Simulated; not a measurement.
# ZrS2: P on a S site

Aim: put P on a S site into a supercell of ZrS2 (P-3m1 host), relax it, and see where its spin, its levels and any extra charge sit.

Computed with an electronic-structure code (DFT PBE, scalar-relativistic, plane waves, PAW, unless a step's input says otherwise).

## 1. The starting structure

The structure is trigonal, space group P-3m1 (No. 164). Conventional cell: a = 3.691 Å, b = 3.691 Å, c = 6.041 Å, α = 90.00°, β = 90.00°, γ = 120.00°. Zr (site symmetry -3m) has 6 S at 2.57 Å in its first shell of neighbours. S (site symmetry 3m) has 3 Zr at 2.57 Å in its first shell of neighbours.

Structure file:

```cif
data_structure
_symmetry_space_group_name_H-M 'P-3m1'
_symmetry_Int_Tables_number 164
_cell_length_a 3.6914
_cell_length_b 3.6914
_cell_length_c 6.0411
_cell_angle_alpha 90.000
_cell_angle_beta 90.000
_cell_angle_gamma 120.000
_cell_volume 71.29
loop_
_atom_site_label
_atom_site_type_symbol
_atom_site_symmetry_multiplicity
_atom_site_Wyckoff_symbol
_atom_site_fract_x
_atom_site_fract_y
_atom_site_fract_z
_atom_site_occupancy
Zr1 Zr 1 a 0.00000 0.00000 0.00000 1
S1 S 2 d 0.33333 0.66667 0.76209 1
```

The runs take a perfect supercell of 54 atoms; the defect goes to fractional position (0.222, 0.111, 0.381).

## 2. The perfect supercell

Contents of input.yaml:

```yaml
crystal:
  lattice:
    - [11.074148, 0.0, 0.0]
    - [-5.537074, 9.590493, 0.0]
    - [0.0, 0.0, 12.082154]
  atoms:
    - { symbol: Zr, position: [0.0, 0.0, 0.0] }
    - { symbol: Zr, position: [0.0, 0.0, 0.5] }
    - { symbol: Zr, position: [0.0, 0.333333, 0.0] }
    - { symbol: Zr, position: [0.0, 0.333333, 0.5] }
    - { symbol: Zr, position: [0.0, 0.666667, 0.0] }
    - { symbol: Zr, position: [0.0, 0.666667, 0.5] }
    - { symbol: Zr, position: [0.333333, 0.0, 0.0] }
    - { symbol: Zr, position: [0.333333, 0.0, 0.5] }
    - { symbol: Zr, position: [0.333333, 0.333333, 0.0] }
    - { symbol: Zr, position: [0.333333, 0.333333, 0.5] }
    - { symbol: Zr, position: [0.333333, 0.666667, 0.0] }
    - { symbol: Zr, position: [0.333333, 0.666667, 0.5] }
    - { symbol: Zr, position: [0.666667, 0.0, 0.0] }
    - { symbol: Zr, position: [0.666667, 0.0, 0.5] }
    - { symbol: Zr, position: [0.666667, 0.333333, 0.0] }
    - { symbol: Zr, position: [0.666667, 0.333333, 0.5] }
    - { symbol: Zr, position: [0.666667, 0.666667, 0.0] }
    - { symbol: Zr, position: [0.666667, 0.666667, 0.5] }
    - { symbol: S, position: [0.222222, 0.111111, 0.381045] }
    - { symbol: S, position: [0.222222, 0.111111, 0.881045] }
    - { symbol: S, position: [0.222222, 0.444444, 0.381045] }
    - { symbol: S, position: [0.222222, 0.444444, 0.881045] }
    - { symbol: S, position: [0.222222, 0.777778, 0.381045] }
    - { symbol: S, position: [0.222222, 0.777778, 0.881045] }
    - { symbol: S, position: [0.555556, 0.111111, 0.381045] }
    - { symbol: S, position: [0.555556, 0.111111, 0.881045] }
    - { symbol: S, position: [0.555556, 0.444444, 0.381045] }
    - { symbol: S, position: [0.555556, 0.444444, 0.881045] }
    - { symbol: S, position: [0.555556, 0.777778, 0.381045] }
    - { symbol: S, position: [0.555556, 0.777778, 0.881045] }
    - { symbol: S, position: [0.888889, 0.111111, 0.381045] }
    - { symbol: S, position: [0.888889, 0.111111, 0.881045] }
    - { symbol: S, position: [0.888889, 0.444444, 0.381045] }
    - { symbol: S, position: [0.888889, 0.444444, 0.881045] }
    - { symbol: S, position: [0.888889, 0.777778, 0.381045] }
    - { symbol: S, position: [0.888889, 0.777778, 0.881045] }
    - { symbol: S, position: [0.111111, 0.222222, 0.118955] }
    - { symbol: S, position: [0.111111, 0.222222, 0.618955] }
    - { symbol: S, position: [0.111111, 0.555556, 0.118955] }
    - { symbol: S, position: [0.111111, 0.555556, 0.618955] }
    - { symbol: S, position: [0.111111, 0.888889, 0.118955] }
    - { symbol: S, position: [0.111111, 0.888889, 0.618955] }
    - { symbol: S, position: [0.444444, 0.222222, 0.118955] }
    - { symbol: S, position: [0.444444, 0.222222, 0.618955] }
    - { symbol: S, position: [0.444444, 0.555556, 0.118955] }
    - { symbol: S, position: [0.444444, 0.555556, 0.618955] }
    - { symbol: S, position: [0.444444, 0.888889, 0.118955] }
    - { symbol: S, position: [0.444444, 0.888889, 0.618955] }
    - { symbol: S, position: [0.777778, 0.222222, 0.118955] }
    - { symbol: S, position: [0.777778, 0.222222, 0.618955] }
    - { symbol: S, position: [0.777778, 0.555556, 0.118955] }
    - { symbol: S, position: [0.777778, 0.555556, 0.618955] }
    - { symbol: S, position: [0.777778, 0.888889, 0.118955] }
    - { symbol: S, position: [0.777778, 0.888889, 0.618955] }
basis:
  ecutwfc: 420
  fft_grid_basis: typed
kpoints:
  mp_grid: { grid: [3, 3, 1] }
hamiltonian:
  xc: pbe
  pseudopotentials: { kind: paw }
scf:
  occupations: { method: gaussian, width: 0.05 }
output:
  forces: true
  stress: false
  eigenvalues: true
  bader: false
  write_density: true
  volumetric_format: npy
```

Started as:

```console
$ dft run input.yaml --threads 8 --pin off --max-ram 16384MiB --backend cpu --events-out ev --progress --plain --runs-dir out
```

Output (excerpt; [...] marks lines left out):

```text
Warning: the atoms were moved onto the symmetric positions of the space group found under crystal.symmetry.tolerance 1.0e-5 (fractional; no operation is sought that the atoms, as they stand in a round, miss by more than twice it, and no atom is moved by as much as it), and the run uses [...]
Warning: RAYON_NUM_THREADS=8 ignored (pool sized by the plan → 8); use --threads N
[...]
Pseudopotentials: kind: paw
Pseudopotential: Zr, paw, valence charge 12, recommended cutoff 420 eV (normal), Zr.paw
Pseudopotential: S, paw, valence charge 6, recommended cutoff 420 eV (normal), S.paw
Functional definition: PBE
[...]
Crystal: 54 atoms, lattice volume = 1283.204 Å³
Basis set: ecut = 420 eV, 25067 PW (Γ), exchange–correlation on 150×150×162 points (8 copies of the dense FFT grid, shifted against one another)
[...]
k-points: 3 of 9
[...]
SCF iter   1: F=—  HF=-107867.400298 eV  |F-HF|=—  |Δ(HF+E_count)|=         —  Δρ=1.29e-3  dr2=3.16e-2  ethr=1.77e-3  ⟨swp⟩=5.0  Hψ=3065  notcnv=0  defer=25
[...]
SCF iter   7: F=-107867.393774 eV  HF=-107867.393774 eV  |F-HF|=1.14e-7  |Δ(HF+E_count)|=   4.86e-7  Δρ=1.20e-6  dr2=2.73e-8  ethr=2.31e-11  ⟨swp⟩=6.7  Hψ=3026  notcnv=0
[...]
SCF converged after 7 iterations
Free energy (F): -107867.393774 eV
[...]
E sigma→0 (E₀):  -107867.393774 eV
Fermi energy:    6.964107 eV
[...]
--- Forces (eV/Å), atoms counted from 1 ---
  atom   1  Zr     0.00000000     0.00000000     0.00000000
  atom   2  Zr     0.00000000    -0.00000000     0.00000000
  atom   3  Zr     0.00000000     0.00000000     0.00000000
  atom   4  Zr    -0.00000000     0.00000000     0.00000000
  atom   5  Zr    -0.00000000    -0.00000000     0.00000000
  atom   6  Zr     0.00000000     0.00000000    -0.00000000
  atom   7  Zr    -0.00000000     0.00000000     0.00000000
  atom   8  Zr     0.00000000    -0.00000000    -0.00000000
[...]
--- Band table (eV) ---
[...]
```

Wall time 7.7 s (8 threads of Arm Neoverse V2, shared host); peak memory 5 GiB.

[end of part 1 of 3]
